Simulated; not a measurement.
# Cl2H3NbO3: single points with varied inputs, part 2 of 2

Gaussian basis; the settings change from run to run.

## Step 6: wB97M-V/def2-TZVP

Options: the search for lower states set to light.

in.yaml reads:

```yaml
crystal:
  periodic: [false, false, false]
  atoms:
    - {symbol: O, position_ang: [1.782835, -0.322774, 0.264902]}
    - {symbol: Nb, position_ang: [0.000138, 0.230365, 0.061364]}
    - {symbol: O, position_ang: [-1.218064, -0.597999, 1.211776]}
    - {symbol: O, position_ang: [-0.282893, -0.958256, -1.356400]}
    - {symbol: Cl, position_ang: [-0.717791, 1.901163, -1.407452]}
    - {symbol: Cl, position_ang: [0.410877, 1.962794, 1.605053]}
    - {symbol: H, position_ang: [2.374239, 0.099086, 0.895121]}
    - {symbol: H, position_ang: [-1.759961, -1.361805, 0.996684]}
    - {symbol: H, position_ang: [-0.500876, -0.998773, -2.288147]}
basis:
  gaussian: {orbitals: def2-TZVP}
hamiltonian: {xc: {name: wB97M-V}}
scf: {lower_state_search: light}
```

Command:

```sh
dft run in.yaml --threads 4 --pin off --events-out ev --progress --plain --max-ram 11315MiB
```

What it wrote:

```text
Functional definition: wB97M-V
  name "wB97M-V"
  cite "Mardirossian & Head-Gordon, J. Chem. Phys. 144, 214110 (2016) doi:10.1063/1.4952647"
  cite "Becke, J. Chem. Phys. 107, 8554 (1997) doi:10.1063/1.475007"
  cite "Vydrov & Van Voorhis, J. Chem. Phys. 133, 244103 (2010) doi:10.1063/1.3521275"
  # Of w^i u^j: cxij and so on, Table III.
  parameter omega = 0.3/bohr
  parameter cx = 0.15
  parameter cx01 = 1.007
  parameter cx10 = 0.259
  parameter css00 = 0.443
  parameter css04 = -1.437
  parameter css10 = -4.535
  parameter css20 = -3.390
  parameter css43 = 4.278
  parameter cos00 = 1.000
  parameter cos10 = 1.358
  parameter cos20 = 2.924
  parameter cos21 = -8.812
  parameter cos60 = -1.390
  parameter cos61 = 9.142
  parameter b = 6.0
  parameter c = 0.01
  gx(w, u) = 1 - cx + cx01*u + cx10*w
  gss(w, u) = css00 + css04*u^4 + css10*w + css20*w^2 + css43*w^4*u^3
  gos(w, u) = cos00 + cos10*w + (cos20 + cos21*u)*w^2 + (cos60 + cos61*u)*w^6
  exchange = spin_sum(e_x_unif_sr(omega)*gx(b97_w, b97_u_x)) + cx*exact_x_sr(omega) + exact_x_lr(omega)
  correlation = spin_sum(e_c_pw_mod_same_spin*gss(b97_w, b97_u_same))
      + integral(e_c_pw_mod_opposite_spin*gos(b97_w_opposite, b97_u_opposite)) + vv10(b, c)
1453 factors; their error is unknown
308 factors; integrals over basis functions are off by at most 2.2e-5 eV
mean field evaluation 1: about -32776.9345 eV, gradient 9.1e1 eV
mean field evaluation 2: about -32738.5537 eV, gradient 1.8e2 eV
mean field evaluation 4: about -32790.9453 eV, gradient 7.5e0 eV
mean field evaluation 8: about -32791.0615 eV, gradient 3.0e-1 eV
mean field evaluation 16: about -32791.1238 eV, gradient 1.1e-3 eV
mean field -32791.12380381 eV, -1205.0515731679 hartree, gradient 3.8e-5 eV, S^2 0.000000; 0 other end points of the search recorded, 0 dependent functions left out
reference -32791.12388854 eV, -1205.0515762819 hartree; 37, 37 occupied and 188, 188 virtual orbitals, 1453 factors
Total energy: -32791.12388854 eV, -1205.0515762819 hartree
```

It took 8 s on 4 threads of Intel Xeon 6975P-C, shared host; peak memory 0.73 GiB.

## Step 7: B3LYP5/def2-SVPD

Options: atoms shaken by 0.03 Å, relativity set to none.

in.yaml reads:

```yaml
crystal:
  periodic: [false, false, false]
  atoms:
    - {symbol: O, position_ang: [1.783686, -0.329905, 0.267340]}
    - {symbol: Nb, position_ang: [0.000426, 0.217823, 0.048974]}
    - {symbol: O, position_ang: [-1.218448, -0.613376, 1.203233]}
    - {symbol: O, position_ang: [-0.241737, -0.949096, -1.363037]}
    - {symbol: Cl, position_ang: [-0.720397, 1.920214, -1.396001]}
    - {symbol: Cl, position_ang: [0.417201, 1.954331, 1.614134]}
    - {symbol: H, position_ang: [2.372318, 0.128273, 0.886100]}
    - {symbol: H, position_ang: [-1.781527, -1.370333, 0.970191]}
    - {symbol: H, position_ang: [-0.517352, -1.010809, -2.298699]}
basis:
  gaussian: {orbitals: def2-SVPD}
hamiltonian: {xc: {name: B3LYP5}, pseudopotentials: {relativity: none}}
```

Launched as before.

What it wrote:

```text
Functional definition: B3LYP5
  name "B3LYP5"
  cite "Stephens, Devlin, Chabalowski & Frisch, J. Phys. Chem. 98, 11623 (1994) doi:10.1021/j100096a001"
  cite "Becke, Phys. Rev. A 38, 3098 (1988) doi:10.1103/PhysRevA.38.3098"
  cite "Lee, Yang & Parr, Phys. Rev. B 37, 785 (1988) doi:10.1103/PhysRevB.37.785"
  cite "Vosko, Wilk & Nusair, Can. J. Phys. 58, 1200 (1980) doi:10.1139/p80-159"
  parameter a0 = 0.2
  parameter ax = 0.72
  parameter ac = 0.81
  exchange = (1 - a0 - ax)*slater_x + ax*b88_x + a0*exact_x
  correlation = (1 - ac)*vwn5_c + ac*lyp_c
1621 factors; their error is unknown
mean field evaluation 1: about -32756.6553 eV, gradient 1.0e2 eV
mean field evaluation 2: about -32555.9117 eV, gradient 3.2e2 eV
mean field evaluation 4: about -32773.0207 eV, gradient 2.8e1 eV
mean field evaluation 8: about -32774.7449 eV, gradient 2.6e-1 eV
mean field evaluation 16: about -32774.8828 eV, gradient 3.3e-3 eV
mean field -32774.88279973 eV, -1204.4547272767 hartree, gradient 6.2e-5 eV, S^2 0.000000; 0 other end points of the search recorded, 0 dependent functions left out
reference -32774.88309776 eV, -1204.4547382290 hartree; 37, 37 occupied and 144, 144 virtual orbitals, 1621 factors
Total energy: -32774.88309776 eV, -1204.4547382290 hartree
```

Run time: 2.2 s. Hardware: 4 threads of Intel Xeon 6975P-C, shared host; peak memory 0.51 GiB.

## Step 8: SPW92/def2-TZVPP

Options: multiplicity 3.

in.yaml reads:

```yaml
crystal:
  periodic: [false, false, false]
  atoms:
    - {symbol: O, position_ang: [1.782835, -0.322774, 0.264902]}
    - {symbol: Nb, position_ang: [0.000138, 0.230365, 0.061364]}
    - {symbol: O, position_ang: [-1.218064, -0.597999, 1.211776]}
    - {symbol: O, position_ang: [-0.282893, -0.958256, -1.356400]}
    - {symbol: Cl, position_ang: [-0.717791, 1.901163, -1.407452]}
    - {symbol: Cl, position_ang: [0.410877, 1.962794, 1.605053]}
    - {symbol: H, position_ang: [2.374239, 0.099086, 0.895121]}
    - {symbol: H, position_ang: [-1.759961, -1.361805, 0.996684]}
    - {symbol: H, position_ang: [-0.500876, -0.998773, -2.288147]}
basis:
  gaussian: {orbitals: def2-TZVPP}
magnetization: {spin_polarized: true, initial_magnetization: 2}
hamiltonian: {xc: {name: SPW92}}
output: {forces: true}
```

Same command.

What it wrote:

```text
Functional definition: SPW92
  name "SPW92"
  cite "Dirac, Proc. Camb. Phil. Soc. 26, 376 (1930) doi:10.1017/S0305004100016108"
  cite "Slater, Phys. Rev. 81, 385 (1951) doi:10.1103/PhysRev.81.385"
  cite "Perdew & Wang, Phys. Rev. B 45, 13244 (1992) doi:10.1103/PhysRevB.45.13244"
  exchange = slater_x
  correlation = pw_c
1547 factors; their error is unknown
mean field evaluation 1: about -32644.2207 eV, gradient 8.0e1 eV
mean field evaluation 2: about -32326.2566 eV, gradient 2.5e2 eV
mean field evaluation 4: about -32649.3300 eV, gradient 6.4e1 eV
mean field evaluation 8: about -32664.5820 eV, gradient 1.5e1 eV
mean field evaluation 16: about -32666.0762 eV, gradient 1.7e-1 eV
mean field evaluation 32: about -32666.0763 eV, gradient 3.6e-4 eV
mean field evaluation 64: about -32666.0393 eV, gradient 2.4e0 eV
mean field evaluation 96: about -32664.0321 eV, gradient 3.3e0 eV
mean field -32666.07627220 eV, -1200.4561611415 hartree, gradient 1.1e-5 eV, S^2 2.001789; 10 other end points of the search recorded, 0 dependent functions left out
the calculation of the forces begins
reference -32666.07634405 eV, -1200.4561637821 hartree; 38, 36 occupied and 237, 239 virtual orbitals, 1547 factors
Total energy: -32666.07634405 eV, -1200.4561637821 hartree
Atom 0 at     1.782835    -0.322774     0.264902 Å, force     0.291386    -0.241649    -0.294753 eV/Å
Atom 1 at     0.000138     0.230365     0.061364 Å, force    -0.245969     0.148811     0.794805 eV/Å
Atom 2 at    -1.218064    -0.597999     1.211776 Å, force    -0.058486     0.298513     0.321161 eV/Å
Atom 3 at    -0.282893    -0.958256    -1.356400 Å, force    -0.060125    -1.640939    -0.919911 eV/Å
Atom 4 at    -0.717791     1.901163    -1.407452 Å, force    -0.062306     0.420832    -0.030980 eV/Å
Atom 5 at     0.410877     1.962794     1.605053 Å, force     0.261242     1.068295     0.569750 eV/Å
Atom 6 at     2.374239     0.099086     0.895121 Å, force     0.512114     0.251085     0.434383 eV/Å
Atom 7 at    -1.759961    -1.361805     0.996684 Å, force    -0.386850    -0.483599    -0.125198 eV/Å
Atom 8 at    -0.500876    -0.998773    -2.288147 Å, force    -0.251005     0.178650    -0.749257 eV/Å
Dipole moment:    -0.102658    -0.266977    -0.281863 e Å
```

It took 12 s on 4 threads of Intel Xeon 6975P-C, shared host; peak memory 0.72 GiB.

Largest force 1.882 eV/Å, dipole 1.93 D, ⟨S²⟩ 2.002.

## Step 9: r2SCAN50/def2-mTZVP

This run has D3(BJ) with three-body dispersion.

Edit in.yaml of step 8 so:

```diff
@@ -13,5 +13,4 @@
 basis:
-  gaussian: {orbitals: def2-TZVPP}
-magnetization: {spin_polarized: true, initial_magnetization: 2}
-hamiltonian: {xc: {name: SPW92}}
+  gaussian: {orbitals: def2-mTZVP}
+hamiltonian: {xc: {name: r2SCAN50}, dispersion: d3bjatm}
 output: {forces: true}
```

Launched as before.

What it wrote:

```text
Functional definition: r2SCAN50
  name "r2SCAN50"
  cite "Bursch, Neugebauer, Ehlert & Grimme, J. Chem. Phys. 156, 134105 (2022) doi:10.1063/5.0086040"
  cite "Furness, Kaplan, Ning, Perdew & Sun, J. Phys. Chem. Lett. 11, 8208 (2020) doi:10.1021/acs.jpclett.0c02405"
  cite "Furness, Kaplan, Ning, Perdew & Sun, J. Phys. Chem. Lett. 11, 9248 (2020) doi:10.1021/acs.jpclett.0c03077"
  parent r2scan
  parameter a = 0.5
  parameter k0 = 0.174
  parameter k1 = 0.065
  parameter a1 = 4.9479
  exchange = (1 - a)*r2scan_x(k0 = k0, k1 = k1, a1 = a1) + a*exact_x
  correlation = r2scan_c
1491 factors; integrals over basis functions are off by at most 1.0e-3 eV
mean field evaluation 1: about -32773.7940 eV, gradient 8.6e1 eV
mean field evaluation 2: about -32722.9910 eV, gradient 1.9e2 eV
mean field evaluation 4: about -32786.0655 eV, gradient 9.4e0 eV
mean field evaluation 8: about -32786.2921 eV, gradient 6.2e-1 eV
mean field evaluation 16: about -32786.2931 eV, gradient 7.0e-4 eV
mean field -32786.29306294 eV, -1204.8740467155 hartree, gradient 7.6e-5 eV, S^2 0.000000; 0 other end points of the search recorded, 0 dependent functions left out
the calculation of the forces begins
reference -32786.29307819 eV, -1204.8740472759 hartree; 37, 37 occupied and 121, 121 virtual orbitals, 1491 factors
Total energy: -32786.39891756 eV, -1204.8779368010 hartree
Atom 0 at     1.782835    -0.322774     0.264902 Å, force     0.045058     0.191077     0.187427 eV/Å
Atom 1 at     0.000138     0.230365     0.061364 Å, force     0.011549    -0.449925    -0.076087 eV/Å
Atom 2 at    -1.218064    -0.597999     1.211776 Å, force    -0.066322    -0.143335    -0.119076 eV/Å
Atom 3 at    -0.282893    -0.958256    -1.356400 Å, force    -0.014325    -0.076974    -0.120472 eV/Å
Atom 4 at    -0.717791     1.901163    -1.407452 Å, force    -0.025084     0.038148    -0.066135 eV/Å
Atom 5 at     0.410877     1.962794     1.605053 Å, force     0.032204     0.093402     0.106923 eV/Å
Atom 6 at     2.374239     0.099086     0.895121 Å, force    -0.309037    -0.132587    -0.246507 eV/Å
Atom 7 at    -1.759961    -1.361805     0.996684 Å, force     0.260707     0.306926    -0.016256 eV/Å
Atom 8 at    -0.500876    -0.998773    -2.288147 Å, force     0.065249     0.173268     0.350184 eV/Å
Dipole moment:    -0.057469    -0.741130    -0.243210 e Å
```

Wall time 3.4 s (4 threads of Intel Xeon 6975P-C, shared host); peak memory 0.51 GiB.

Largest force 0.456 eV/Å, dipole 3.76 D.

## Step 10: The runs in one table

| level | charge | multiplicity | geometry | functions | energy (eV) | time |
| --- | --- | --- | --- | --- | --- | --- |
| B2PLYP/def2-SVP | 0 | 1 | shaken | 124 | -32762.971 | 4.5 s |
| BLYP/def2-TZVP | 0 | 1 | scaled | 225 | -32794.202 | 7 s |
| CAM-B3LYP/STO-3G | 0 | 1 | shaken | 63 | -132046.206 | 1.5 s |
| B3LYP5/def2-mTZVPP | 0 | 1 | shaken | 174 | -32784.731 | 1.5 s |
| wB97M-V/def2-TZVP | 0 | 1 | relaxed | 225 | -32791.124 | 8 s |
| B3LYP5/def2-SVPD | 0 | 1 | shaken | 181 | -32774.883 | 2.2 s |
| SPW92/def2-TZVPP | 0 | 3 | relaxed | 275 | -32666.076 | 12 s |
| r2SCAN50/def2-mTZVP | 0 | 1 | relaxed | 158 | -32786.399 | 3.4 s |

## Step 11: Results

The summary covers parts 1 to 2.

```
                                         quantity                    value
                                             runs                        8
                                         quickest  CAM-B3LYP/STO-3G, 1.5 s
                                          slowest   SPW92/def2-TZVPP, 12 s
spread of total energies, same state and geometry                   4.7 eV
```

What this shows: SPW92/def2-TZVPP took 8 times as long as CAM-B3LYP/STO-3G. The jobs differ in tasks and options as well as level. At the PBE0-D4/def2-TZVP geometry and in the same state, runs without warnings or point charges leave forces up to 0.46 eV/Å (r2SCAN50/def2-mTZVP), against 5.5 eV/Å where the atoms were moved.
